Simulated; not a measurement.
# TiWN2: one candidate of a structure search, part 2 of 4

Where does this trial cell of TiWN2 go when cell and atoms are let free?

DFT PBE, scalar-relativistic, plane waves, PAW.

### 3 Rough relaxation on the coarse mesh

File input.yaml:

```yaml
crystal:
  lattice:
    - [1.66437098, 0.96092504, 5.43581287]
    - [-1.66437098, 0.96092504, 5.43581287]
    - [0.0, -1.92185007, 5.43581287]
  atoms:
    - { symbol: Ti, position: [0.0, 0.0, 0.0], spin: 1.0 }
    - { symbol: W, position: [0.5, 0.5, 0.5] }
    - { symbol: "N", position: [0.75, 0.75, 0.75] }
    - { symbol: "N", position: [0.25, 0.25, 0.25] }
basis:
  ecutwfc: 420
kpoints:
  mp_grid: { grid: [6, 6, 6] }
hamiltonian:
  xc: pbe
scf:
  occupations: { method: gaussian, width: 0.1 }
  lower_state_search: "off"
output:
  forces: true
  stress: true
  eigenvalues: true
  populations: true
magnetization:
  spin_polarized: true
relax:
  adjacent_minimum: "off"
  f_tol: 0.04
  max_steps: 70
  cell: { stress_tol: 0.4 }
```

Launch:

```console
$ dft run input.yaml --threads 1 --pin off --max-ram 2560MiB --backend cpu --events-out ev --progress --plain --runs-dir out
```

What it wrote:

```text
Warning: RAYON_NUM_THREADS=1 ignored (pool sized by the plan → 1); use --threads N
basis.fft_grid_basis auto: the FFT boxes are laid along the combinations [[1, 0, -1], [0, 1, -1], [0, 0, 1]] of the cell's own vectors, 3.329, 3.329 and 5.766 Å long. The dense box has 24×24×40 points. Along the cell's own vectors, as sized, it would have 40×40×40, 2.78 times as many. Of the 12 symmetry operations that the crystal satisfies within crystal.symmetry.tolerance (time reversal apart; of a slab, those that keep its plane) the dense box along the cell's own vectors carries 12, and the one as laid loses 8 of those. basis.fft_grid_basis: typed keeps the cell's own vectors: state it where this run's energies or levels are differenced outside the engine with another run's, or held beside a run that keeps those vectors.
Engine: dft, x86_64-unknown-linux-gnu
Pseudopotentials: kind: paw
Pseudopotential: Ti, paw, valence charge 12, recommended cutoff 420 eV (normal), Ti.paw
Pseudopotential: W, paw, valence charge 14, recommended cutoff 420 eV (normal), W.paw
Pseudopotential: N, paw, valence charge 5, recommended cutoff 420 eV (normal), N.paw
Functional definition: PBE
  parameter kappa = 0.804
  parameter beta = 0.06672455060314922
  exchange = pbe_x(kappa = kappa, mu = beta*pi^2/3)
  correlation = pbe_c(beta = beta)
Crystal: 4 atoms, lattice volume = 52.162 Å³
Basis set: ecut = 420 eV, 1033 PW (Γ), FFT grids on a1−a3, a2−a3, a3, exchange–correlation on 48×48×80 points (8 copies of the dense FFT grid, shifted against one another)
Bands: 23, of which v1, the nominal top of the filled ones, is band 18 counted from 1 (17 counted from 0)
Symmetry: 12 space group operations
Space group: R-3m (ITA 166), of the structure as read, at distance tolerance 3.7e-5 Å
Magnetic group: BNS 166.97 (UNI 1327), of the structure as read, at distance tolerance 3.7e-5 Å
k-points: 32 of 216
Non-local potential: Ti, projectors of the file, l = 0: 3, l = 1: 2, l = 2: 3, l = 3: 1
Non-local potential: W, projectors of the file, l = 0: 3, l = 1: 2, l = 2: 2, l = 3: 1
Non-local potential: N, projectors of the file, l = 0: 2, l = 1: 2, l = 2: 1
PAW form: soft (Blöchl's): semilocal exchange-correlation on the pseudo side does not see the compensation charge
PAW one-centre angular grid: Ti, 590 points (default); XC on 64 Gauss nodes
PAW one-centre angular grid: W, 590 points (default); XC on 64 Gauss nodes
PAW one-centre angular grid: N, 110 points (default); XC on 64 Gauss nodes
Initial density: superposition of atomic densities (chi_scale 0.1, normalization cell, long waves kept (reshape's long-wave potential 0.17 eV rms))
Starting moments: Σ|m| = 1 μB on 1 of 4 sites
Initial wavefunctions: pseudopotential atomic-orbital guess
Functional: x = pbe(κ = 0.804, μ = 0.2195149727645171), c = pbe(β = 0.06672455060314922)
SCF iter   1: F=—  HF=-13663.035141 eV  |F-HF|=—  |Δ(HF+E_count)|=         —  Δρ=1.56e-1 (↑1.56e-1 ↓1.13e-1)  dr2=1.08e2  dr2_m=3.51e-1  M=1.667 μB ∫|m|=1.700 μB  β_m=1.00  ethr=3.10e-3  ⟨swp⟩=4.4  Hψ=5444  notcnv=0
preconditioner: auto → Kerker (q_TF=auto, 2.565 Å⁻¹)  [metal: Δε(μ)=0.018 eV  Ē_g=7.253 eV  σ=0.100 eV  W_gap=0.10  n_scr=16 (ndim 8)  ℏωp=23.0 eV  f_vac=0.000  D(μ)=3.24/eV (n_scr^D=28)]
spin=Collinear: Kerker preconditioning applied to the charge; magnetization (m = ρ↑ − ρ↓) channel mixes plain (no charge-response kernel on spin).
SCF iter   2: F=—  HF=-13654.262403 eV  |F-HF|=—  |Δ(HF+E_count)|=    8.77e0  Δρ=7.03e-2 (↑7.03e-2 ↓3.13e-2)  dr2=4.93e0  dr2_m=4.91e-1  M=0.562 μB ∫|m|=0.822 μB  β_m=0.30  ethr=3.10e-3  ⟨swp⟩=3.5  Hψ=3699  notcnv=0  defer=24
SCF iter   3: F=—  HF=-13653.573978 eV  |F-HF|=—  |Δ(HF+E_count)|=   6.88e-1  Δρ=3.16e-2 (↑3.16e-2 ↓2.13e-2)  dr2=2.28e0  dr2_m=1.30e-1  M=0.720 μB ∫|m|=0.964 μB  β_m=0.30  ethr=3.10e-3  ⟨swp⟩=2.5  Hψ=3151  notcnv=0  defer=31
SCF iter   4: F=—  HF=-13653.298255 eV  |F-HF|=—  |Δ(HF+E_count)|=   2.76e-1  Δρ=2.11e-2 (↑2.11e-2 ↓1.64e-2)  dr2=3.45e-1  dr2_m=8.27e-2  M=0.671 μB ∫|m|=0.880 μB  β_m=0.30  ethr=3.10e-3  ⟨swp⟩=2.7  Hψ=2734  notcnv=0  defer=24
SCF iter   5: F=—  HF=-13653.284280 eV  |F-HF|=—  |Δ(HF+E_count)|=   1.40e-2  Δρ=1.27e-2 (↑1.27e-2 ↓1.13e-2)  dr2=3.58e-1  dr2_m=4.32e-2  M=0.639 μB ∫|m|=0.894 μB  β_m=0.30  ethr=9.58e-4  ⟨swp⟩=2.3  Hψ=2628  notcnv=0  defer=19
Mixer restart at iter 5: flushing history
spin-set hold released at iteration 5 (site moments contracting): the magnetisation degrees of freedom join the quasi-Newton model from the next iteration; the mixer history was flushed
SCF iter   6: F=—  HF=-13653.259138 eV  |F-HF|=—  |Δ(HF+E_count)|=   2.51e-2  Δρ=1.18e-2 (↑1.18e-2 ↓7.48e-3)  dr2=9.38e-2  dr2_m=3.59e-2  M=0.583 μB ∫|m|=0.835 μB  β_m=0.55  ethr=9.58e-4  ⟨swp⟩=1.6  Hψ=1667  notcnv=0  defer=20
SCF iter   7: F=—  HF=-13653.264966 eV  |F-HF|=—  |Δ(HF+E_count)|=   5.83e-3  Δρ=7.90e-3 (↑4.31e-3 ↓7.90e-3)  dr2=2.40e-1  dr2_m=3.08e-3  M=0.559 μB ∫|m|=0.805 μB  β_m=0.51  ethr=2.61e-4  ⟨swp⟩=2.5  Hψ=2492  notcnv=0  defer=19
SCF iter   8: F=—  HF=-13653.256792 eV  |F-HF|=—  |Δ(HF+E_count)|=   8.17e-3  Δρ=7.15e-3 (↑7.15e-3 ↓2.47e-3)  dr2=3.29e-2  dr2_m=8.27e-3  M=0.436 μB ∫|m|=0.695 μB  β_m=0.53  ethr=2.61e-4  ⟨swp⟩=2.2  Hψ=1999  notcnv=0  defer=19
SCF iter   9: F=—  HF=-13653.256903 eV  |F-HF|=—  |Δ(HF+E_count)|=   1.11e-4  Δρ=2.08e-3 (↑2.08e-3 ↓1.58e-3)  dr2=7.88e-4  dr2_m=1.45e-3  M=0.372 μB ∫|m|=0.618 μB  β_m=0.76  ethr=9.14e-5  ⟨swp⟩=2.4  Hψ=2245  notcnv=0  defer=19
SCF iter  10: F=—  HF=-13653.260560 eV  |F-HF|=—  |Δ(HF+E_count)|=   3.66e-3  Δρ=1.65e-3 (↑1.65e-3 ↓8.04e-4)  dr2=2.28e-3  dr2_m=6.60e-4  M=0.274 μB ∫|m|=0.485 μB  β_m=0.76  ethr=2.19e-6  ⟨swp⟩=2.1  Hψ=2687  notcnv=0  defer=18
SCF iter  11: F=—  HF=-13653.262194 eV  |F-HF|=—  |Δ(HF+E_count)|=   1.63e-3  Δρ=1.60e-3 (↑1.60e-3 ↓4.70e-4)  dr2=2.41e-3  dr2_m=4.64e-4  M=0.202 μB ∫|m|=0.369 μB  β_m=0.55  ethr=2.19e-6  ⟨swp⟩=2.1  Hψ=2424  notcnv=0  defer=16
SCF iter  12: F=—  HF=-13653.263237 eV  |F-HF|=—  |Δ(HF+E_count)|=   1.04e-3  Δρ=9.36e-4 (↑4.16e-4 ↓9.36e-4)  dr2=3.38e-4  dr2_m=2.03e-4  M=0.134 μB ∫|m|=0.254 μB  β_m=0.20  ethr=2.19e-6  ⟨swp⟩=2.2  Hψ=2532  notcnv=0  defer=15
SCF iter  13: F=—  HF=-13653.263874 eV  |F-HF|=—  |Δ(HF+E_count)|=   6.37e-4  Δρ=8.86e-4 (↑3.57e-4 ↓8.86e-4)  dr2=6.58e-4  dr2_m=1.02e-4  M=0.079 μB ∫|m|=0.165 μB  β_m=0.97  ethr=9.39e-7  ⟨swp⟩=2.1  Hψ=2659  notcnv=0  defer=14
SCF iter  14: F=—  HF=-13653.264249 eV  |F-HF|=—  |Δ(HF+E_count)|=   3.75e-4  Δρ=1.48e-3 (↑1.48e-3 ↓8.19e-4)  dr2=4.08e-3  dr2_m=1.20e-4  M=-0.096 μB ∫|m|=0.134 μB  β_m=0.62  ethr=9.39e-7  ⟨swp⟩=3.1  Hψ=3079  notcnv=0  defer=14  recentre
SCF iter  15: F=—  HF=-13653.264281 eV  |F-HF|=—  |Δ(HF+E_count)|=   3.27e-5  Δρ=5.79e-4 (↑5.79e-4 ↓2.80e-4)  dr2=4.60e-4  dr2_m=4.59e-5  M=-0.052 μB ∫|m|=0.069 μB  β_m=0.91  ethr=9.39e-7  ⟨swp⟩=2.1  Hψ=2767  notcnv=0  defer=14
SCF iter  16: F=—  HF=-13653.264399 eV  |F-HF|=—  |Δ(HF+E_count)|=   1.17e-4  Δρ=1.33e-4 (↑1.06e-4 ↓1.33e-4)  dr2=3.32e-5  dr2_m=1.74e-6  M=-0.003 μB ∫|m|=0.005 μB  β_m=0.95  ethr=9.39e-7  ⟨swp⟩=2.1  Hψ=2385  notcnv=0  defer=14
SCF iter  17: F=—  HF=-13653.264391 eV  |F-HF|=—  |Δ(HF+E_count)|=   7.83e-6  Δρ=4.80e-5 (↑3.79e-5 ↓4.80e-5)  dr2=8.37e-7  dr2_m=7.52e-7  M=0.004 μB ∫|m|=0.013 μB  β_m=0.98  ethr=9.22e-8  ⟨swp⟩=2.3  Hψ=2325  notcnv=0  defer=14
SCF iter  18: F=—  HF=-13653.264394 eV  |F-HF|=—  |Δ(HF+E_count)|=   3.26e-6  Δρ=2.14e-5 (↑2.05e-5 ↓2.14e-5)  dr2=5.49e-7  dr2_m=1.51e-7  M=-0.001 μB ∫|m|=0.002 μB  β_m=0.99  ethr=2.32e-9  ⟨swp⟩=2.7  Hψ=2757  notcnv=0  defer=14
iter 19 did not close the SCF: its close was put off for a magnetic moment that had not settled (scf_convergence_deferred on its scf_iter line)
SCF iter  19: F=-13653.264394 eV  HF=-13653.264394 eV  |F-HF|=1.37e-8  |Δ(HF+E_count)|=   2.28e-7  Δρ=8.76e-6 (↑8.76e-6 ↓7.86e-6)  dr2=1.61e-8  dr2_m=2.82e-8  M=-0.000 μB ∫|m|=0.001 μB  β_m=0.99  ethr=2.78e-10  ⟨swp⟩=4.5  Hψ=5614  notcnv=0
iter 20 did not close the SCF: its close was put off for a magnetic moment that had not settled (scf_convergence_deferred on its scf_iter line)
SCF iter  20: F=-13653.264394 eV  HF=-13653.264394 eV  |F-HF|=7.71e-9  |Δ(HF+E_count)|=   5.90e-8  Δρ=3.98e-6 (↑1.77e-6 ↓3.98e-6)  dr2=1.25e-8  dr2_m=2.91e-9  M=0.000 μB ∫|m|=0.001 μB  β_m=1.00  ethr=4.48e-11  ⟨swp⟩=2.0  Hψ=4777  notcnv=0
iter 21 did not close the SCF: its close was put off for a magnetic moment that had not settled (scf_convergence_deferred on its scf_iter line)
SCF iter  21: F=-13653.264394 eV  HF=-13653.264394 eV  |F-HF|=8.19e-9  |Δ(HF+E_count)|=   8.69e-9  Δρ=1.54e-6 (↑1.54e-6 ↓1.40e-6)  dr2=9.06e-9  dr2_m=2.58e-10  M=-0.000 μB ∫|m|=0.000 μB  β_m=1.00  ethr=3.48e-11  ⟨swp⟩=2.0  Hψ=4746  notcnv=0
iter 22 did not close the SCF: its close was put off for a magnetic moment that had not settled (scf_convergence_deferred on its scf_iter line)
SCF iter  22: F=-13653.264394 eV  HF=-13653.264394 eV  |F-HF|=4.64e-10  |Δ(HF+E_count)|=  2.29e-10  Δρ=6.41e-7 (↑6.41e-7 ↓6.12e-7)  dr2=6.20e-10  dr2_m=7.35e-11  M=-0.000 μB ∫|m|=0.000 μB  β_m=0.93  ethr=2.52e-11  ⟨swp⟩=1.2  Hψ=3213  notcnv=0
SCF iter  23: F=-13653.264394 eV  HF=-13653.264394 eV  |F-HF|=4.84e-10  |Δ(HF+E_count)|=  1.16e-10  Δρ=4.17e-7 (↑4.17e-7 ↓3.65e-7)  dr2=5.25e-10  dr2_m=1.17e-11  M=-0.000 μB ∫|m|=0.000 μB  ethr=1.72e-12  ⟨swp⟩=1.0  Hψ=3835  notcnv=0
WARN: the starting moments were not kept: the SCF closed with an absolute magnetisation of 1.4e-5 μB, where they sum to 1 μB in size (1 site). That is at most 0.1 of that sum. Measured as dr2_m measures the in/out step, that magnetisation stands 4.2e-11 eV from none, at or under the dr2_threshold of 1.0e-7 eV: it is no larger than a step whose dr2_m would equal this threshold. The system may hold no moment; this SCF shows only that its start led to no more than that. To try another start: raise the starting moments (crystal.atoms[].spin, magnetization.per_species, magnetization.initial_magnetization, or on a non-collinear deck that types none of these the spinor_matrix: blocks that start its atoms; where the total moment is fixed, keep their sum and leave initial_magnetization as it is; typed ones take the place of any that the run laid by itself, positive ones on a crystal's lanthanoids without a Hubbard term where scf.initial_density.shell_occupations: [] is typed) or, if the notice of its spin-set hold's release reads "site moments contracting" or "site moments show no strong build", lengthen the hold (scf.mixing.spin_hold: { on: { confirm: 4 } }). Each may lead to a state that holds a moment. A second SCF, from the converged charge density, with the starting moments and any scf.initial_density.shell_occupations laid on it anew, would have followed, and was not run: the deck does not ask for one (magnetization.retry_lost_moments is false, the default). To let it run, set magnetization.retry_lost_moments: true and run the deck again, where that key's refused combinations let it; where memory then withholds it, that run's warning says so.
SCF 1 converged in 23 iterations: F = -13653.264394 eV  dr2 = 5.25e-10
relax step   1: F+E_penalty+E_count = -13653.26439424 eV  Δ(F+E_penalty+E_count) = +0.000e0 eV  max|allowed force component| = 2.947e-1 eV/Å  Δτ_max = 0.0000 Å  P = -47.210 GPa  Ω = 52.162 Å³  (23 SCF iters, dr2 threshold 1.00e-7 eV, accepted)
[... 22 lines left out ...]
relax step   2: F+E_penalty+E_count = -13655.08043688 eV  Δ(F+E_penalty+E_count) = -1.816e0 eV  max|allowed force component| = 2.221e-1 eV/Å  Δτ_max = 0.0117 Å  P = -28.971 GPa  Ω = 44.908 Å³  energy of the carried Pulay correction = +1.706e-2 eV  (11 SCF iters, dr2 threshold 4.00e-7 eV, accepted)
[... 18 lines left out ...]
relax step   3: F+E_penalty+E_count = -13655.59341335 eV  Δ(F+E_penalty+E_count) = -5.130e-1 eV  max|allowed force component| = 5.100e-1 eV/Å  Δτ_max = 0.0356 Å  P = +11.770 GPa  Ω = 38.393 Å³  energy of the carried Pulay correction = +3.471e-2 eV  (10 SCF iters, dr2 threshold 4.00e-7 eV, accepted)
[... 21 lines left out ...]
relax step   4: F+E_penalty+E_count = -13655.64494532 eV  Δ(F+E_penalty+E_count) = -5.153e-2 eV  max|allowed force component| = 1.630e-1 eV/Å  Δτ_max = 0.0162 Å  P = -1.867 GPa  Ω = 39.913 Å³  energy of the carried Pulay correction = +3.037e-2 eV  (10 SCF iters, dr2 threshold 4.00e-7 eV, accepted)
[... 20 lines left out ...]
relax step   5: F+E_penalty+E_count = -13655.65019907 eV  Δ(F+E_penalty+E_count) = -5.254e-3 eV  max|allowed force component| = 7.694e-2 eV/Å  Δτ_max = 0.0105 Å  P = -0.305 GPa  Ω = 39.685 Å³  energy of the carried Pulay correction = +3.101e-2 eV  (9 SCF iters, dr2 threshold 4.00e-7 eV, accepted)
[... 16 lines left out ...]
relax step   6: F+E_penalty+E_count = -13655.65091951 eV  Δ(F+E_penalty+E_count) = -7.204e-4 eV  max|allowed force component| = 3.206e-3 eV/Å  Δτ_max = 0.0069 Å  P = +0.115 GPa  Ω = 39.615 Å³  energy of the carried Pulay correction = +3.121e-2 eV  (8 SCF iters, dr2 threshold 3.70e-7 eV, accepted)
[... 13 lines left out ...]
relax step   7: F+E_penalty+E_count = -13655.63923129 eV  Δ(F+E_penalty+E_count) = +1.169e-2 eV  max|allowed force component| = 8.831e-4 eV/Å  Δτ_max = 0.0000 Å  P = -0.305 GPa  Ω = 39.615 Å³  stress off target by 3.45e-1 GPa  SCF on the basis re-selected at this cell (its energy is not comparable with the rows above)  (6 SCF iters)
basis re-selected at this cell: Δ(F+E_penalty+E_count) = +1.169e-2 eV, ΔP = -0.420 GPa vs the last step (what re-selecting the basis moved, of the pressure what is left beyond the Pulay correction that the steps carried, after the strain that the cell walked since its last selection, with what the two solves' SCF thresholds leave and, on support functions, any second-order correction that the steps lacked; it is no measure of the basis error at this ecutwfc). The dense FFT grid was sized anew with the basis: this SCF ran on 24×24×36 points, the steps before it on 24×24×40, so part of this shift can come from that change (see relax.cell in the input reference). This SCF's stress stands 3.45e-1 GPa from its target on what of the cell is left free (relax.cell.stress_tol is 4.00e-1 GPa) and its largest allowed force component is 8.83e-4 eV/Å (relax.f_tol is 4.00e-2 eV/Å): within both
SCF converged after 6 iterations
Magnetization: 0.0000 μB (18.0000 up, 18.0000 down)
Absolute magnetization: 0.0000 μB (∫|ρ↑−ρ↓|, with the PAW one-centre terms)
Spin contamination: 0.0000 ħ² per cell (⟨S²⟩ above its minimum at these occupations)
Per-site moments (μB) at R_I (Å): [(1.3462026116832822e-6, 0.8732829610576994), (-4.253033679876553e-7, 0.8988841593777083), (-9.657975684768953e-8, 0.8732829610576994), (-9.657975684847891e-8, 0.8732829610576994)]
Free energy (F): -13655.639231 eV
Harris-Foulkes:  -13655.639231 eV  (|F-HF|=1.18e-10)
Internal energy: -13655.629711 eV  (E = F + TS)
E sigma→0 (E₀):  -13655.634471 eV
Entropy (-TS):   -0.009520 eV (-2.380 meV/atom)
Fermi energy:    20.188997 eV
--- Per-component energies (eV) ---
  E_band       = -136.734202
  E_kinetic    = 991.225786
  E_local      = -1479.159119  (includes V_loc(G=0)·N_el)
  E_nonlocal   = 97.805874
  E_hartree    = 552.163039
  E_xc         = -487.375149
  E_vxc        = -517.489458  (∫ρ·V_xc dr)
  E_paw        = -9864.199698  (= ΣΔE_a)
  E_vpaw       = -333.443184  (= ΣTr[D̂ρ^β])
  E_aug_tail   = 0.000213  (compensation charges beyond the density's cutoff)
  E_ewald      = -3466.090657
  E_smearing   = -0.009520  (= −TS)
  E_closure    = 0.000000  (closes the sum)
  Σ components = -13655.639231   (vs F -13655.639231, Δ=0.00e0)
--- Forces (eV/Å), atoms counted from 1 ---
  atom   1  Ti     0.00000000    -0.00000000    -0.00000000
  atom   2  W      0.00000000     0.00000000     0.00000000
  atom   3  N     -0.00000000     0.00000000     0.00088315
  atom   4  N     -0.00000000    -0.00000000    -0.00088315
  max |Σ_I F_I| component: 1.16e-18 eV/Å
--- Stress (GPa, compression-positive) ---
       -0.344694       0.000000       0.000000
        0.000000      -0.344694       0.000000
        0.000000       0.000000      -0.226157
  P = ⅓ Tr σ = -0.3052 GPa (-3.052 kbar)
--- Band table (eV; the first three rows and the last of 64) ---
  k-point 0 ↑: bands = ["-55.3678", "-37.9296", "-19.7549", "-19.3856", "-19.3856", "-14.3215", "-14.0007", "-14.0007", "1.8331", "4.5888", "10.4660", "13.3225", "13.3225", "17.0095", "17.1046", "17.1046", "18.0043", "18.2106", "18.2106", "19.8910", "19.8910", "21.2758", "21.2758"]
  k-point 1 ↑: bands = ["-55.3589", "-37.9145", "-19.7240", "-19.5349", "-19.4192", "-14.3022", "-14.1201", "-14.0259", "2.3572", "4.3140", "11.1553", "13.4477", "13.5881", "14.5728", "15.7919", "15.9892", "17.8937", "19.3403", "19.3859", "20.6902", "20.8237", "21.1688", "21.5308"]
  k-point 2 ↑: bands = ["-55.3410", "-37.8843", "-19.8240", "-19.6612", "-19.4857", "-14.3534", "-14.2612", "-14.0760", "3.3693", "4.0088", "12.0994", "12.3872", "13.5939", "13.9726", "14.4353", "15.0574", "17.6868", "19.7518", "20.8987", "21.2116", "21.3595", "21.8038", "22.4960"]
  k-point 31 ↓: bands = ["-55.3678", "-37.9299", "-19.7417", "-19.3856", "-19.3856", "-14.3524", "-14.0011", "-14.0011", "2.7852", "3.2729", "12.6477", "13.6070", "14.1825", "14.1825", "14.9980", "14.9980", "19.0881", "19.0881", "19.2525", "20.1991", "20.2112", "20.2112", "23.2193"]
--- Relaxed structure (6 steps of the walk, 6 accepted, 1 SCFs on fresh bases) ---
  F+E_penalty+E_count = -13655.63923129 eV   max|allowed force component| = 8.831e-4 eV/Å   (the final SCF, on the basis selected at the relaxed cell)
  cell:  # Å, volume = 39.6147 Å³
    - [1.509468874070458, 0.8714922623168098, 5.019002567978377]
    - [-1.509468874070458, 0.8714922623168098, 5.019002567978377]
    - [9.74977201468014e-33, -1.7429845200170115, 5.019002568779998]
  atoms:
    - { symbol: Ti, position: [5.318810376625978e-20, 5.318810376626295e-20, 5.3188103957178594e-20] }
    - { symbol: W, position: [0.5, 0.5, 0.5000000000000001] }
    - { symbol: N, position: [0.7464717368221755, 0.7464717368221755, 0.7464717368221755] }
    - { symbol: N, position: [0.2535282631778245, 0.2535282631778245, 0.2535282631778246] }
--- Löwdin populations: 4 sites ---
  site symbol       q [e]    m [muB]
     0     Ti     11.1758     0.0000
     1      W     13.1513    -0.0000
     2      N      5.7623    -0.0000
     3      N      5.7623    -0.0000
  spilling = 0.004121 (of n_electrons = 36.000000)
```

It took 22 s on 1 thread of Intel Xeon 6975P-C (Granite Rapids), shared host; peak memory 0.42 GiB.

Step by step:

```csv
step,energy from step 1 (eV/cell),largest force component (eV/Å),pressure (GPa),volume (Å³)
1,0.0000,0.2947,-47.21,52.16
2,-1.8160,0.2221,-28.97,44.91
3,-2.3290,0.5100,11.77,38.39
4,-2.3806,0.1630,-1.87,39.91
5,-2.3858,0.0769,-0.30,39.68
6,-2.3865,0.0032,0.12,39.61
7,-2.3748,0.0009,-0.31,39.61
```

Step 1 is the start. Step 7 repeats the geometry before it on a plane-wave basis chosen anew for that cell, so its energy need not be comparable with the rows above.

Lengths and angles in the start's conventional setting:

|  | before | after | change |
| --- | --- | --- | --- |
| a (Å) | 3.329 | 3.019 | -9.3 % |
| b (Å) | 3.329 | 3.019 | -9.3 % |
| c (Å) | 16.307 | 15.057 | -7.7 % |
| volume (Å³/atom) | 13.04 | 9.90 | -24.1 % |
| shortest distance (Å) | 2.354 | 2.117 | -10.1 % |
| space group (0.01 Å) | R-3m | R-3m | same |

The run keeps the 12 symmetry operations of the start, so it could not have lowered the symmetry.

Per atom:

```tsv
atom	Löwdin electrons
Ti1	11.18
W2	13.15
N3	5.76
N4	5.76
```

(Continued in part 3 of 4.)
